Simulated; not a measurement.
**KRe3Pt2: from a guess to a relaxed structure**

Where does this trial cell of KRe3Pt2 go when cell and atoms are let free?

Method: DFT PBE, scalar-relativistic, plane waves, PAW.

## (1) Starting point

It takes space group P-3m1 (No. 164, trigonal). Conventional cell: a = 6.117 Å, b = 6.117 Å, c = 3.540 Å, α = 90.00°, β = 90.00°, γ = 120.00°. K (site symmetry -3m) has 12 Re at 3.53 Å and 2 K at 3.54 Å and 6 Pt at 3.54 Å in its first shell of neighbours. Re (site symmetry 2/m) has 2 Pt at 2.33 Å in its first shell of neighbours. Pt (site symmetry 3m) has 3 Re at 2.33 Å in its first shell of neighbours.

Coordinates:

```cif
data_structure
_symmetry_space_group_name_H-M 'P-3m1'
_symmetry_Int_Tables_number 164
_cell_length_a 6.1170
_cell_length_b 6.1170
_cell_length_c 3.5400
_cell_angle_alpha 90.000
_cell_angle_beta 90.000
_cell_angle_gamma 120.000
_cell_volume 114.71
loop_
_atom_site_label
_atom_site_type_symbol
_atom_site_symmetry_multiplicity
_atom_site_Wyckoff_symbol
_atom_site_fract_x
_atom_site_fract_y
_atom_site_fract_z
_atom_site_occupancy
K1 K 1 a 0.00000 0.00000 0.00000 1
Re1 Re 3 f 0.50000 0.00000 0.50000 1
Pt1 Pt 2 d 0.33333 0.66667 0.93005 1
```

A structure generator made this guess: DyB2Ru3 type (P6/mmm) distorted into a subgroup (P-3m1, No. 164). Its size is a rough estimate.

## (2) The guess as it stands, on a coarse mesh

Contents of input.yaml:

```yaml
crystal:
  lattice:
    - [6.1169808, 0.0, 0.0]
    - [-3.0584904, 5.29746076, 0.0]
    - [0.0, 0.0, 3.54002795]
  atoms:
    - { symbol: K, position: [0.0, 0.0, 0.0] }
    - { symbol: Re, position: [0.5, 0.0, 0.5] }
    - { symbol: Re, position: [0.5, 0.5, 0.5] }
    - { symbol: Re, position: [0.0, 0.5, 0.5] }
    - { symbol: Pt, position: [0.33333333, 0.66666667, 0.9300537] }
    - { symbol: Pt, position: [0.66666667, 0.33333333, 0.0699463] }
basis:
  ecutwfc: 420
kpoints:
  mp_grid: { grid: [3, 3, 6] }
hamiltonian:
  xc: pbe
scf:
  occupations: { method: gaussian, width: 0.1 }
  lower_state_search: "off"
output:
  forces: true
  stress: true
  eigenvalues: true
```

Command:

```console
$ dft run input.yaml --threads 1 --pin off --max-ram 2560MiB --backend cpu --events-out ev --progress --plain --runs-dir out
```

The log of the run (excerpt; [...] marks lines left out):

```text
[...]
SCF converged after 8 iterations
Free energy (F): -59179.608519 eV
[...]
E sigma→0 (E₀):  -59179.590726 eV
Entropy (-TS):   -0.035587 eV (-5.931 meV/atom)
Fermi energy:    16.731841 eV
[...]
--- Forces (eV/Å), atoms counted from 1 ---
  atom   1  K      0.00000000     0.00000000     0.00000000
  atom   2  Re     0.00000000     0.00000000     0.00000000
  atom   3  Re     0.00000000    -0.00000000     0.00000000
  atom   4  Re     0.00000000     0.00000000     0.00000000
  atom   5  Pt     0.00000000     0.00000000     5.97070589
  atom   6  Pt    -0.00000000    -0.00000000    -5.97070589
[...]
--- Stress (GPa, compression-positive) ---
       18.102411       0.000000       0.000000
        0.000000      18.102411       0.000000
        0.000000       0.000000      33.883305
  P = ⅓ Tr σ = 23.3627 GPa (233.627 kbar)
--- Band table (eV; the first three rows and the last of 14) ---
[...]
```

Wall time 9.3 s (1 thread of Intel Xeon at 2.50GHz (Skylake/Cascade Lake), shared host); peak memory 0.43 GiB.

From the probe: pressure 23.4 GPa, largest force 5.97 eV/Å, gap on this mesh none (metal). A guess like this is first relaxed loosely on the coarse mesh.

(Continued in part 2 of 4.)
